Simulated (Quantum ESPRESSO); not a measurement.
ZrB:

```
Zr B
1.0
     0.00000    2.32500    2.32500
     2.32500    0.00000    2.32500
     2.32500    2.32500    0.00000
Zr B
1 1
Cartesian
  0.0000 0.0000 0.0000
  2.3250 2.3250 2.3250
```

Base run:

| Item | Value |
| --- | --- |
| Program | Quantum ESPRESSO 7.5 |
| Functional | PBEsol |
| Potentials or basis | GBRV 1.5 PBEsol |
| Cutoff | 612 eV |
| Density cutoff | 4898 eV |
| k mesh | 10 × 10 × 10 |
| Occupations | fermi-dirac, width 0.05 eV |
| Spin | no spin polarisation |
| Hubbard terms | Zr d U = 3 eV |

Its results: band gap on the k mesh none (metal or under the smearing width); pressure 34.4 GPa.

The run is repeated on the same cell with these changes: hubbard terms from Zr d U = 3 eV to Zr d U = 8 eV. What comes out?

Band gap on the k mesh none (metal or under the smearing width); pressure 47.0 GPa.

Caveats: the pressure on the cell as given is tens of GPa; U without spin polarisation on a metal has little footing; the U is typed as a test and isn't derived for this compound.

Of two timed runs behind this (PBEsol+U single point; inputs of 2 atoms), the shorter needed 8.7 s of wall time and the longer 15 s, on 2 MPI ranks of Intel Xeon Platinum 8375C (Ice Lake). The hosts were shared with other jobs, which can slow a run.
